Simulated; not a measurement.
# K3Pd: which structure is lowest, part 3 of 4

2 trial structures of K3Pd are relaxed, then compared.

DFT PBE, scalar-relativistic, plane waves, PAW. The steps go on from the part before.

**7. A loose first relaxation (candidate B)**

input.yaml

```yaml
crystal:
  lattice:
    - [7.7654494702, 0.0, 0.0]
    - [-3.8827247351, 6.725076513, 0.0]
    - [0.0, 0.0, 6.232971349]
  atoms:
    - { symbol: K, position: [0.833, 0.666, 0.25] }
    - { symbol: K, position: [0.167, 0.833, 0.75] }
    - { symbol: K, position: [0.334, 0.167, 0.25] }
    - { symbol: K, position: [0.167, 0.334, 0.75] }
    - { symbol: K, position: [0.833, 0.167, 0.25] }
    - { symbol: K, position: [0.666, 0.833, 0.75] }
    - { symbol: Pd, position: [0.3333333333, 0.6666666667, 0.25] }
    - { symbol: Pd, position: [0.6666666667, 0.3333333333, 0.75] }
basis:
  ecutwfc: 420
kpoints:
  mp_grid: { grid: [3, 3, 4] }
hamiltonian:
  xc: pbe
scf:
  occupations: { method: gaussian, width: 0.1 }
  lower_state_search: "off"
output:
  forces: true
  stress: true
  eigenvalues: true
relax:
  adjacent_minimum: "off"
  f_tol: 0.04
  max_steps: 70
  cell: { stress_tol: 0.4 }
```

Command:

```bash
dft run input.yaml --threads 1 --pin off --max-ram 2560MiB --backend cpu --events-out ev --progress --plain --runs-dir out
```

Log:

```text
Warning: RAYON_NUM_THREADS=1 ignored (pool sized by the plan → 1); use --threads N
Engine: dft, x86_64-unknown-linux-gnu
Pseudopotentials: kind: paw
Pseudopotential: K, paw, valence charge 9, recommended cutoff 420 eV (normal), K.paw
Pseudopotential: Pd, paw, valence charge 18, recommended cutoff 420 eV (normal), Pd.paw
Functional definition: PBE
  parameter kappa = 0.804
  parameter beta = 0.06672455060314922
  exchange = pbe_x(kappa = kappa, mu = beta*pi^2/3)
  correlation = pbe_c(beta = beta)
Crystal: 8 atoms, lattice volume = 325.506 Å³
Basis set: ecut = 420 eV, 6375 PW (Γ), exchange–correlation on 108×108×90 points (8 copies of the dense FFT grid, shifted against one another)
Bands: 54, of which v1, the nominal top of the filled ones, is band 45 counted from 1 (44 counted from 0)
Symmetry: 24 space group operations
Space group: P63/mmc (ITA 194), of the structure as read, at distance tolerance 6.9e-5 Å
k-points: 9 of 36
Non-local potential: K, projectors of the file, l = 0: 3, l = 1: 2, l = 2: 2
Non-local potential: Pd, projectors of the file, l = 0: 2, l = 1: 2, l = 2: 2, l = 3: 1
PAW form: soft (Blöchl's): semilocal exchange-correlation on the pseudo side does not see the compensation charge
PAW one-centre angular grid: K, 110 points (default); XC on 64 Gauss nodes
PAW one-centre angular grid: Pd, 590 points (default); XC on 64 Gauss nodes
Initial density: superposition of atomic densities (neutral atoms: chi_scale 0, normalization atom), corrected by the library's trained network
Initial wavefunctions: pseudopotential atomic-orbital guess
Functional: x = pbe(κ = 0.804, μ = 0.2195149727645171), c = pbe(β = 0.06672455060314922)
SCF iter   1: F=—  HF=-23170.941043 eV  |F-HF|=—  |Δ(HF+E_count)|=         —  Δρ=4.42e-3  dr2=1.25e-1  ethr=1.77e-3  ⟨swp⟩=10.0  Hψ=2126  notcnv=0
preconditioner: auto → Kerker (q_TF=auto, 2.202 Å⁻¹)  [metal: Δε(μ)=0.119 eV  Ē_g=11.120 eV  σ=0.100 eV  W_gap=0.48  n_scr=58 (ndim 8)  ℏωp=16.2 eV  f_vac=0.000  D(μ)=4.36/eV (n_scr^D=20)]
SCF iter   2: F=—  HF=-23170.930391 eV  |F-HF|=—  |Δ(HF+E_count)|=   1.07e-2  Δρ=2.52e-3  dr2=3.84e-2  ethr=1.39e-4  ⟨swp⟩=2.0  Hψ=672  notcnv=0
SCF iter   3: F=—  HF=-23170.927057 eV  |F-HF|=—  |Δ(HF+E_count)|=   3.33e-3  Δρ=9.05e-4  dr2=1.52e-2  ethr=4.27e-5  ⟨swp⟩=2.0  Hψ=556  notcnv=0
SCF iter   4: F=—  HF=-23170.924603 eV  |F-HF|=—  |Δ(HF+E_count)|=   2.45e-3  Δρ=2.40e-4  dr2=9.08e-4  ethr=1.69e-5  ⟨swp⟩=2.4  Hψ=668  notcnv=0
SCF iter   5: F=—  HF=-23170.924561 eV  |F-HF|=—  |Δ(HF+E_count)|=   4.18e-5  Δρ=7.20e-5  dr2=4.59e-5  ethr=1.01e-6  ⟨swp⟩=2.2  Hψ=614  notcnv=0
SCF iter   6: F=—  HF=-23170.924446 eV  |F-HF|=—  |Δ(HF+E_count)|=   1.15e-4  Δρ=2.95e-5  dr2=7.27e-6  ethr=5.10e-8  ⟨swp⟩=2.6  Hψ=701  notcnv=0
SCF iter   7: F=—  HF=-23170.924447 eV  |F-HF|=—  |Δ(HF+E_count)|=   7.80e-7  Δρ=1.23e-5  dr2=7.89e-7  ethr=8.08e-9  ⟨swp⟩=3.0  Hψ=745  notcnv=0
SCF iter   8: F=-23170.924447 eV  HF=-23170.924447 eV  |F-HF|=2.65e-8  |Δ(HF+E_count)|=   5.76e-8  Δρ=2.90e-6  dr2=4.68e-8  ethr=1.11e-10  ⟨swp⟩=8.8  Hψ=2214  notcnv=0
SCF 1 converged in 8 iterations: F = -23170.924447 eV  dr2 = 4.68e-8
relax step   1: F+E_penalty+E_count = -23170.92444701 eV  Δ(F+E_penalty+E_count) = +0.000e0 eV  max|allowed force component| = 5.699e-1 eV/Å  Δτ_max = 0.0000 Å  P = -0.109 GPa  Ω = 325.506 Å³  (8 SCF iters, dr2 threshold 1.00e-7 eV, accepted)
Crystal: 8 atoms, lattice volume = 324.438 Å³
Basis set: ecut = 420 eV, 6351 PW (Γ), exchange–correlation on 108×108×90 points (8 copies of the dense FFT grid, shifted against one another)
Initial density: handed on by an earlier stage of this run
Initial wavefunctions: those handed on with the density
iter 1 solved again at ethr=3.03e-4 eV; its pass at ethr=3.10e-3 eV (dr2=2.73e-1 eV) is discarded
SCF iter   1: F=—  HF=-23171.282888 eV  |F-HF|=—  |Δ(HF+E_count)|=         —  Δρ=5.16e-3  dr2=2.91e-1  ethr=3.03e-4  ⟨swp⟩=1.0  Hψ=2004  notcnv=0
preconditioner: auto → Resta (q_TF=auto, 2.203 Å⁻¹)  ε∞=3.1  [insulator: Δε(μ)=0.197 eV  Ē_g=11.145 eV  σ=0.100 eV  W_gap=0.73  n_scr=58 (ndim 8)  ℏωp=16.2 eV  f_vac=0.000  D(μ)=4.75/eV (n_scr^D=26)  ε∞_Penn≈3.1]
SCF iter   2: F=—  HF=-23171.211091 eV  |F-HF|=—  |Δ(HF+E_count)|=   7.18e-2  Δρ=1.22e-3  dr2=1.65e-2  ethr=3.03e-4  ⟨swp⟩=2.1  Hψ=785  notcnv=0
preconditioner: auto → Kerker (q_TF=auto, 2.203 Å⁻¹)  [metal: Δε(μ)=0.072 eV  Ē_g=11.138 eV  σ=0.100 eV  W_gap=0.36  n_scr=58 (ndim 8)  ℏωp=16.2 eV  f_vac=0.000  D(μ)=4.76/eV (n_scr^D=26)]
SCF iter   3: F=—  HF=-23171.207603 eV  |F-HF|=—  |Δ(HF+E_count)|=   3.49e-3  Δρ=4.65e-4  dr2=3.94e-4  ethr=1.84e-5  ⟨swp⟩=2.0  Hψ=713  notcnv=0
SCF iter   4: F=—  HF=-23171.207503 eV  |F-HF|=—  |Δ(HF+E_count)|=   1.00e-4  Δρ=1.39e-4  dr2=5.65e-5  ethr=4.38e-7  ⟨swp⟩=2.0  Hψ=603  notcnv=0
SCF iter   5: F=—  HF=-23171.207521 eV  |F-HF|=—  |Δ(HF+E_count)|=   1.78e-5  Δρ=4.59e-5  dr2=1.69e-5  ethr=6.27e-8  ⟨swp⟩=2.0  Hψ=604  notcnv=0
SCF iter   6: F=—  HF=-23171.207526 eV  |F-HF|=—  |Δ(HF+E_count)|=   5.95e-6  Δρ=1.00e-5  dr2=1.04e-6  ethr=1.87e-8  ⟨swp⟩=2.2  Hψ=726  notcnv=0
SCF iter   7: F=-23171.207527 eV  HF=-23171.207527 eV  |F-HF|=1.38e-8  |Δ(HF+E_count)|=   8.50e-8  Δρ=2.74e-6  dr2=8.38e-8  ethr=8.89e-10  ⟨swp⟩=7.1  Hψ=1842  notcnv=0
SCF 2 converged in 7 iterations: F = -23171.207527 eV  dr2 = 8.38e-8
relax step   2: F+E_penalty+E_count = -23171.20752653 eV  Δ(F+E_penalty+E_count) = -2.831e-1 eV  max|allowed force component| = 2.333e-1 eV/Å  Δτ_max = 0.1163 Å  P = -0.224 GPa  Ω = 324.438 Å³  energy of the carried Pulay correction = +4.191e-5 eV  (7 SCF iters, dr2 threshold 8.00e-7 eV, accepted)
Crystal: 8 atoms, lattice volume = 318.322 Å³
Basis set: ecut = 420 eV, 6159 PW (Γ), exchange–correlation on 108×108×90 points (8 copies of the dense FFT grid, shifted against one another)
iter 1 solved again at ethr=2.00e-4 eV; its pass at ethr=3.10e-3 eV (dr2=1.80e-1 eV) is discarded
SCF iter   1: F=—  HF=-23171.356267 eV  |F-HF|=—  |Δ(HF+E_count)|=         —  Δρ=4.85e-3  dr2=1.81e-1  ethr=2.00e-4  ⟨swp⟩=1.1  Hψ=2609  notcnv=0
preconditioner: auto → Resta (q_TF=auto, 2.210 Å⁻¹)  ε∞=3.2  [insulator: Δε(μ)=0.208 eV  Ē_g=11.168 eV  σ=0.100 eV  W_gap=0.70  n_scr=58 (ndim 8)  ℏωp=16.4 eV  f_vac=0.000  D(μ)=4.35/eV (n_scr^D=20)  ε∞_Penn≈3.2]
SCF iter   2: F=—  HF=-23171.311962 eV  |F-HF|=—  |Δ(HF+E_count)|=   4.43e-2  Δρ=1.24e-3  dr2=9.73e-3  ethr=2.00e-4  ⟨swp⟩=2.0  Hψ=728  notcnv=0
preconditioner: auto → Kerker (q_TF=auto, 2.210 Å⁻¹)  [metal: Δε(μ)=0.114 eV  Ē_g=11.170 eV  σ=0.100 eV  W_gap=0.45  n_scr=58 (ndim 8)  ℏωp=16.4 eV  f_vac=0.000  D(μ)=4.24/eV (n_scr^D=20)]
SCF iter   3: F=—  HF=-23171.309735 eV  |F-HF|=—  |Δ(HF+E_count)|=   2.23e-3  Δρ=4.67e-4  dr2=1.05e-3  ethr=1.08e-5  ⟨swp⟩=2.7  Hψ=772  notcnv=0
SCF iter   4: F=—  HF=-23171.309553 eV  |F-HF|=—  |Δ(HF+E_count)|=   1.82e-4  Δρ=1.77e-4  dr2=1.54e-4  ethr=1.17e-6  ⟨swp⟩=2.1  Hψ=606  notcnv=0
SCF iter   5: F=—  HF=-23171.309431 eV  |F-HF|=—  |Δ(HF+E_count)|=   1.22e-4  Δρ=5.84e-5  dr2=4.29e-5  ethr=1.72e-7  ⟨swp⟩=2.0  Hψ=592  notcnv=0
SCF iter   6: F=—  HF=-23171.309427 eV  |F-HF|=—  |Δ(HF+E_count)|=   3.95e-6  Δρ=1.38e-5  dr2=9.92e-7  ethr=4.76e-8  ⟨swp⟩=2.0  Hψ=596  notcnv=0
SCF iter   7: F=-23171.309427 eV  HF=-23171.309427 eV  |F-HF|=2.26e-8  |Δ(HF+E_count)|=   4.79e-7  Δρ=4.41e-6  dr2=1.60e-7  ethr=8.89e-10  ⟨swp⟩=7.2  Hψ=2062  notcnv=0
SCF 3 converged in 7 iterations: F = -23171.309427 eV  dr2 = 1.60e-7
relax step   3: F+E_penalty+E_count = -23171.30942717 eV  Δ(F+E_penalty+E_count) = -1.019e-1 eV  max|allowed force component| = 2.072e-2 eV/Å  Δτ_max = 0.0960 Å  P = -0.040 GPa  Ω = 318.322 Å³  energy of the carried Pulay correction = +2.844e-4 eV  (7 SCF iters, dr2 threshold 8.00e-7 eV, accepted)
Crystal: 8 atoms, lattice volume = 316.095 Å³
Basis set: ecut = 420 eV, 6217 PW (Γ), exchange–correlation on 108×108×90 points (8 copies of the dense FFT grid, shifted against one another)
iter 1 solved again at ethr=1.22e-5 eV; its pass at ethr=3.10e-3 eV (dr2=1.10e-2 eV) is discarded
SCF iter   1: F=—  HF=-23171.350592 eV  |F-HF|=—  |Δ(HF+E_count)|=         —  Δρ=1.62e-3  dr2=1.10e-2  ethr=1.22e-5  ⟨swp⟩=1.6  Hψ=2553  notcnv=0
preconditioner: auto → Kerker (q_TF=auto, 2.213 Å⁻¹)  [metal: Δε(μ)=0.073 eV  Ē_g=11.183 eV  σ=0.100 eV  W_gap=0.36  n_scr=58 (ndim 8)  ℏωp=16.4 eV  f_vac=0.000  D(μ)=3.96/eV (n_scr^D=20)]
SCF iter   2: F=—  HF=-23171.348883 eV  |F-HF|=—  |Δ(HF+E_count)|=   1.71e-3  Δρ=8.65e-4  dr2=3.90e-3  ethr=1.22e-5  ⟨swp⟩=2.0  Hψ=584  notcnv=0
SCF iter   3: F=—  HF=-23171.348445 eV  |F-HF|=—  |Δ(HF+E_count)|=   4.38e-4  Δρ=4.53e-4  dr2=1.51e-3  ethr=4.34e-6  ⟨swp⟩=2.2  Hψ=646  notcnv=0
SCF iter   4: F=—  HF=-23171.348265 eV  |F-HF|=—  |Δ(HF+E_count)|=   1.80e-4  Δρ=1.57e-4  dr2=2.52e-4  ethr=1.68e-6  ⟨swp⟩=2.7  Hψ=772  notcnv=0
SCF iter   5: F=—  HF=-23171.348107 eV  |F-HF|=—  |Δ(HF+E_count)|=   1.58e-4  Δρ=5.41e-5  dr2=1.60e-5  ethr=2.80e-7  ⟨swp⟩=2.1  Hψ=631  notcnv=0
SCF iter   6: F=—  HF=-23171.348108 eV  |F-HF|=—  |Δ(HF+E_count)|=   6.07e-7  Δρ=1.20e-5  dr2=1.24e-6  ethr=1.78e-8  ⟨swp⟩=2.6  Hψ=830  notcnv=0
SCF iter   7: F=-23171.348108 eV  HF=-23171.348108 eV  |F-HF|=9.37e-8  |Δ(HF+E_count)|=   8.33e-8  Δρ=4.31e-6  dr2=1.81e-7  ethr=8.89e-10  ⟨swp⟩=6.0  Hψ=1718  notcnv=0
SCF 4 converged in 7 iterations: F = -23171.348108 eV  dr2 = 1.81e-7
relax step   4: F+E_penalty+E_count = -23171.34810775 eV  Δ(F+E_penalty+E_count) = -3.868e-2 eV  max|allowed force component| = 5.316e-2 eV/Å  Δτ_max = 0.0259 Å  P = +0.098 GPa  Ω = 316.095 Å³  energy of the carried Pulay correction = +3.739e-4 eV  (7 SCF iters, dr2 threshold 8.00e-7 eV, accepted)
Crystal: 8 atoms, lattice volume = 316.963 Å³
Basis set: ecut = 420 eV, 6205 PW (Γ), exchange–correlation on 108×108×90 points (8 copies of the dense FFT grid, shifted against one another)
iter 1 solved again at ethr=2.25e-5 eV; its pass at ethr=3.10e-3 eV (dr2=2.02e-2 eV) is discarded
SCF iter   1: F=—  HF=-23171.388278 eV  |F-HF|=—  |Δ(HF+E_count)|=         —  Δρ=2.57e-3  dr2=2.02e-2  ethr=2.25e-5  ⟨swp⟩=2.0  Hψ=2634  notcnv=0
preconditioner: auto → Kerker (q_TF=auto, 2.212 Å⁻¹)  [metal: Δε(μ)=0.096 eV  Ē_g=11.196 eV  σ=0.100 eV  W_gap=0.48  n_scr=56 (ndim 8)  ℏωp=16.4 eV  f_vac=0.000  D(μ)=4.27/eV (n_scr^D=26)]
SCF iter   2: F=—  HF=-23171.385772 eV  |F-HF|=—  |Δ(HF+E_count)|=   2.51e-3  Δρ=1.45e-3  dr2=5.99e-3  ethr=2.25e-5  ⟨swp⟩=2.0  Hψ=561  notcnv=0
SCF iter   3: F=—  HF=-23171.385740 eV  |F-HF|=—  |Δ(HF+E_count)|=   3.27e-5  Δρ=8.57e-4  dr2=4.16e-3  ethr=6.66e-6  ⟨swp⟩=2.0  Hψ=864  notcnv=0
SCF iter   4: F=—  HF=-23171.385486 eV  |F-HF|=—  |Δ(HF+E_count)|=   2.53e-4  Δρ=2.60e-4  dr2=5.22e-4  ethr=4.62e-6  ⟨swp⟩=2.0  Hψ=588  notcnv=0
SCF iter   5: F=—  HF=-23171.385506 eV  |F-HF|=—  |Δ(HF+E_count)|=   1.94e-5  Δρ=6.67e-5  dr2=3.10e-5  ethr=5.80e-7  ⟨swp⟩=3.0  Hψ=880  notcnv=0
SCF iter   6: F=—  HF=-23171.385380 eV  |F-HF|=—  |Δ(HF+E_count)|=   1.26e-4  Δρ=1.64e-5  dr2=2.85e-6  ethr=3.45e-8  ⟨swp⟩=2.0  Hψ=598  notcnv=0
SCF iter   7: F=—  HF=-23171.385380 eV  |F-HF|=—  |Δ(HF+E_count)|=   9.21e-8  Δρ=7.37e-6  dr2=5.23e-7  ethr=3.16e-9  ⟨swp⟩=2.2  Hψ=632  notcnv=0
SCF iter   8: F=-23171.385380 eV  HF=-23171.385380 eV  |F-HF|=1.56e-10  |Δ(HF+E_count)|=   4.39e-8  Δρ=1.95e-6  dr2=2.20e-8  ethr=1.96e-10  ⟨swp⟩=5.4  Hψ=1637  notcnv=0
SCF 5 converged in 8 iterations: F = -23171.385380 eV  dr2 = 2.20e-8
relax step   5: F+E_penalty+E_count = -23171.38537961 eV  Δ(F+E_penalty+E_count) = -3.727e-2 eV  max|allowed force component| = 1.719e-2 eV/Å  Δτ_max = 0.0208 Å  P = +0.264 GPa  Ω = 316.963 Å³  energy of the carried Pulay correction = +3.390e-4 eV  (8 SCF iters, dr2 threshold 1.77e-7 eV, accepted)
Basis set: ecut = 420 eV, 6205 PW (Γ), exchange–correlation on 120×120×80 points (8 copies of the dense FFT grid, shifted against one another)
Initial wavefunctions: pseudopotential atomic-orbital guess (no wavefunctions were taken with the density)
iter 1 solved again at ethr=3.54e-7 eV; its pass at ethr=3.10e-3 eV (dr2=3.19e-4 eV) is discarded
SCF iter   1: F=—  HF=-23171.383581 eV  |F-HF|=—  |Δ(HF+E_count)|=         —  Δρ=1.44e-4  dr2=5.41e-6  ethr=3.54e-7  ⟨swp⟩=3.1  Hψ=3196  notcnv=0
preconditioner: auto → Kerker (q_TF=auto, 2.212 Å⁻¹)  [metal: Δε(μ)=0.100 eV  Ē_g=11.184 eV  σ=0.100 eV  W_gap=0.50  n_scr=56 (ndim 8)  ℏωp=16.4 eV  f_vac=0.000  D(μ)=4.19/eV (n_scr^D=20)]
SCF iter   2: F=—  HF=-23171.384389 eV  |F-HF|=—  |Δ(HF+E_count)|=   8.08e-4  Δρ=7.19e-5  dr2=1.80e-6  ethr=6.02e-9  ⟨swp⟩=2.0  Hψ=872  notcnv=0
SCF iter   3: F=—  HF=-23171.384595 eV  |F-HF|=—  |Δ(HF+E_count)|=   2.06e-4  Δρ=2.09e-5  dr2=7.82e-7  ethr=2.00e-9  ⟨swp⟩=2.0  Hψ=872  notcnv=0
SCF iter   4: F=—  HF=-23171.384604 eV  |F-HF|=—  |Δ(HF+E_count)|=   9.66e-6  Δρ=3.79e-6  dr2=1.12e-8  ethr=8.69e-10  ⟨swp⟩=2.0  Hψ=592  notcnv=0
SCF iter   5: F=-23171.384605 eV  HF=-23171.384605 eV  |F-HF|=7.49e-10  |Δ(HF+E_count)|=   3.75e-7  Δρ=4.23e-7  dr2=1.88e-9  ethr=5.69e-12  ⟨swp⟩=6.7  Hψ=1778  notcnv=0
SCF 6 converged in 5 iterations: F = -23171.384605 eV  dr2 = 1.88e-9
relax step   6: F+E_penalty+E_count = -23171.38460473 eV  Δ(F+E_penalty+E_count) = +7.749e-4 eV  max|allowed force component| = 1.724e-2 eV/Å  Δτ_max = 0.0000 Å  P = +0.265 GPa  Ω = 316.963 Å³  stress off target by 2.91e-1 GPa  SCF on the basis re-selected at this cell (its energy is not comparable with the rows above)  (5 SCF iters)
basis re-selected at this cell: Δ(F+E_penalty+E_count) = +7.749e-4 eV, ΔP = +0.001 GPa vs the last step (what re-selecting the basis moved, of the pressure what is left beyond the Pulay correction that the steps carried, after the strain that the cell walked since its last selection, with what the two solves' SCF thresholds leave and, on support functions, any second-order correction that the steps lacked; it is no measure of the basis error at this ecutwfc). The dense FFT grid was sized anew with the basis: this SCF ran on 60×60×40 points, the steps before it on 54×54×45, so part of this shift can come from that change (see relax.cell in the input reference). This SCF's stress stands 2.91e-1 GPa from its target on what of the cell is left free (relax.cell.stress_tol is 4.00e-1 GPa) and its largest allowed force component is 1.72e-2 eV/Å (relax.f_tol is 4.00e-2 eV/Å): within both
SCF converged after 5 iterations
Free energy (F): -23171.384605 eV
Harris-Foulkes:  -23171.384605 eV  (|F-HF|=7.49e-10)
Internal energy: -23171.363659 eV  (E = F + TS)
E sigma→0 (E₀):  -23171.374132 eV
Entropy (-TS):   -0.020946 eV (-2.618 meV/atom)
Fermi energy:    4.927302 eV
--- Per-component energies (eV) ---
  E_band       = -1434.133760
  E_kinetic    = 2557.136887
  E_local      = -10912.511731  (includes V_loc(G=0)·N_el)
  E_nonlocal   = 514.371009
  E_hartree    = 4326.769385
  E_xc         = -1144.008254
  E_vxc        = -1406.308410  (∫ρ·V_xc dr)
  E_paw        = -12195.928160  (= ΣΔE_a)
  E_vpaw       = -840.363370  (= ΣTr[D̂ρ^β])
  E_aug_tail   = 0.000393  (compensation charges beyond the density's cutoff)
  E_ewald      = -6317.193188
  E_smearing   = -0.020946  (= −TS)
  E_closure    = -0.000000  (closes the sum)
  Σ components = -23171.384605   (vs F -23171.384605, Δ=0.00e0)
--- Forces (eV/Å), atoms counted from 1 ---
  atom   1  K     -0.00000000     0.01723782    -0.00000000
  atom   2  K     -0.01492839     0.00861891    -0.00000000
  atom   3  K     -0.01492839    -0.00861891     0.00000000
  atom   4  K      0.00000000    -0.01723782     0.00000000
  atom   5  K      0.01492839    -0.00861891     0.00000000
  atom   6  K      0.01492839     0.00861891    -0.00000000
  atom   7  Pd    -0.00000000     0.00000000     0.00000000
  atom   8  Pd     0.00000000    -0.00000000    -0.00000000
  max |Σ_I F_I| component: 9.83e-18 eV/Å
--- Stress (GPa, compression-positive) ---
        0.290684       0.000000       0.000000
        0.000000       0.290684       0.000000
        0.000000       0.000000       0.214547
  P = ⅓ Tr σ = 0.2653 GPa (2.653 kbar)
--- Band table (eV; the first three rows and the last of 9) ---
  k-point 0: bands = ["-77.9566", "-77.9566", "-43.7576", "-43.7576", "-43.7085", "-43.7085", "-43.7085", "-43.7085", "-26.8043", "-26.7670", "-26.7628", "-26.7628", "-26.7449", "-26.7449", "-10.5474", "-10.4519", "-10.3959", "-10.3710", "-10.3710", "-10.3534", "-10.3534", "-10.2879", "-10.2879", "-10.2607", "-10.1767", "-10.1767", "-10.1735", "-10.1735", "-10.1569", "-10.1414", "-10.1414", "-10.1116", "2.0744", "3.3592", "3.4761", "3.5123", "3.5123", "3.5641", "3.5641", "3.5737", "3.5737", "3.6297", "3.6297", "4.0343", "5.1559", "5.7353", "5.7353", "5.8542", "5.8542", "6.8601", "7.2301", "7.6027", "7.9139", "8.0658"]
  k-point 1: bands = ["-77.9566", "-77.9566", "-43.7576", "-43.7576", "-43.7085", "-43.7085", "-43.7085", "-43.7085", "-26.7987", "-26.7724", "-26.7601", "-26.7601", "-26.7475", "-26.7475", "-10.5381", "-10.4840", "-10.4062", "-10.4062", "-10.3802", "-10.3802", "-10.3464", "-10.2391", "-10.2302", "-10.2302", "-10.1914", "-10.1821", "-10.1821", "-10.1736", "-10.1736", "-10.1340", "-10.1340", "-10.1337", "2.4340", "3.4077", "3.4379", "3.4379", "3.5039", "3.5299", "3.5299", "3.6315", "3.6315", "3.6485", "3.6485", "3.9914", "5.1415", "5.8406", "6.0089", "6.0089", "6.2030", "6.2030", "6.8237", "7.3467", "7.7723", "7.7723"]
  k-point 2: bands = ["-77.9566", "-77.9566", "-43.7576", "-43.7576", "-43.7085", "-43.7085", "-43.7085", "-43.7085", "-26.7855", "-26.7855", "-26.7538", "-26.7538", "-26.7538", "-26.7538", "-10.5159", "-10.5159", "-10.4152", "-10.4152", "-10.4152", "-10.4152", "-10.2680", "-10.2680", "-10.1867", "-10.1867", "-10.1857", "-10.1857", "-10.1857", "-10.1857", "-10.1534", "-10.1534", "-10.1534", "-10.1534", "3.2973", "3.2973", "3.4467", "3.4467", "3.4467", "3.4467", "3.5532", "3.5532", "3.6625", "3.6625", "3.6625", "3.6625", "5.1487", "5.1487", "6.6336", "6.6336", "6.6336", "6.6336", "6.8316", "6.8316", "7.2482", "7.2482"]
  k-point 8: bands = ["-77.9566", "-77.9566", "-43.7576", "-43.7576", "-43.7085", "-43.7085", "-43.7085", "-43.7085", "-26.7837", "-26.7837", "-26.7555", "-26.7555", "-26.7538", "-26.7538", "-10.4719", "-10.4719", "-10.4066", "-10.4066", "-10.3583", "-10.3583", "-10.3122", "-10.3122", "-10.2722", "-10.2722", "-10.2633", "-10.2633", "-10.1505", "-10.1505", "-10.1318", "-10.1318", "-10.1167", "-10.1167", "3.4308", "3.4308", "3.4828", "3.4828", "3.5319", "3.5319", "3.6135", "3.6135", "3.6373", "3.6373", "3.8971", "3.8971", "4.9554", "4.9554", "5.0509", "5.0509", "6.8251", "6.8251", "7.1216", "7.1216", "7.8550", "7.8550"]
--- Relaxed structure (5 steps of the walk, 5 accepted, 1 SCFs on fresh bases) ---
  F+E_penalty+E_count = -23171.38460473 eV   max|allowed force component| = 1.724e-2 eV/Å   (the final SCF, on the basis selected at the relaxed cell)
  cell:  # Å, volume = 316.9626 Å³
    - [8.09161615730905, 0.0, 0.0]
    - [-4.045808078654525, 7.007545149902257, 0.0]
    - [0.0, 0.0, 5.58993629212014]
  atoms:
    - { symbol: K, position: [0.8137403954417333, 0.6274807908834664, 0.25000000000000006] }
    - { symbol: K, position: [0.18625960455826693, 0.8137403954417333, 0.7500000000000001] }
    - { symbol: K, position: [0.37251920911653363, 0.18625960455826684, 0.25000000000000006] }
    - { symbol: K, position: [0.18625960455826684, 0.3725192091165337, 0.7500000000000001] }
    - { symbol: K, position: [0.813740395441733, 0.18625960455826684, 0.25000000000000006] }
    - { symbol: K, position: [0.6274807908834663, 0.8137403954417333, 0.7500000000000001] }
    - { symbol: Pd, position: [0.3333333333333333, 0.6666666666666667, 0.25000000000000006] }
    - { symbol: Pd, position: [0.6666666666666666, 0.3333333333333333, 0.7500000000000001] }
```

It took 18 s on 1 thread of AMD EPYC 9B45 (Zen 5), shared host; peak memory 0.6 GiB.

The steps of the relaxation:

```csv
step,energy from step 1 (eV/cell),largest force component (eV/Å),pressure (GPa),volume (Å³)
1,0.0000,0.5699,-0.11,325.51
2,-0.2831,0.2333,-0.22,324.44
3,-0.3850,0.0207,-0.04,318.32
4,-0.4237,0.0532,0.10,316.10
5,-0.4609,0.0172,0.26,316.96
6,-0.4602,0.0172,0.27,316.96
```

Step 1 is the start. Step 6 repeats the geometry before it on a plane-wave basis chosen anew for that cell, so its energy need not be comparable with the rows above.

|  | before | after | change |
| --- | --- | --- | --- |
| a (Å) | 7.765 | 8.092 | +4.2 % |
| b (Å) | 7.765 | 8.092 | +4.2 % |
| c (Å) | 6.233 | 5.590 | -10.3 % |
| volume (Å³/atom) | 40.69 | 39.62 | -2.6 % |
| shortest distance (Å) | 3.836 | 3.473 | -9.5 % |
| space group (0.01 Å) | P6_3/mmc | P6_3/mmc | same |

The run keeps the 24 symmetry operations of the start, so it could not have lowered the symmetry.

(Part 3 of 4 ends here.)
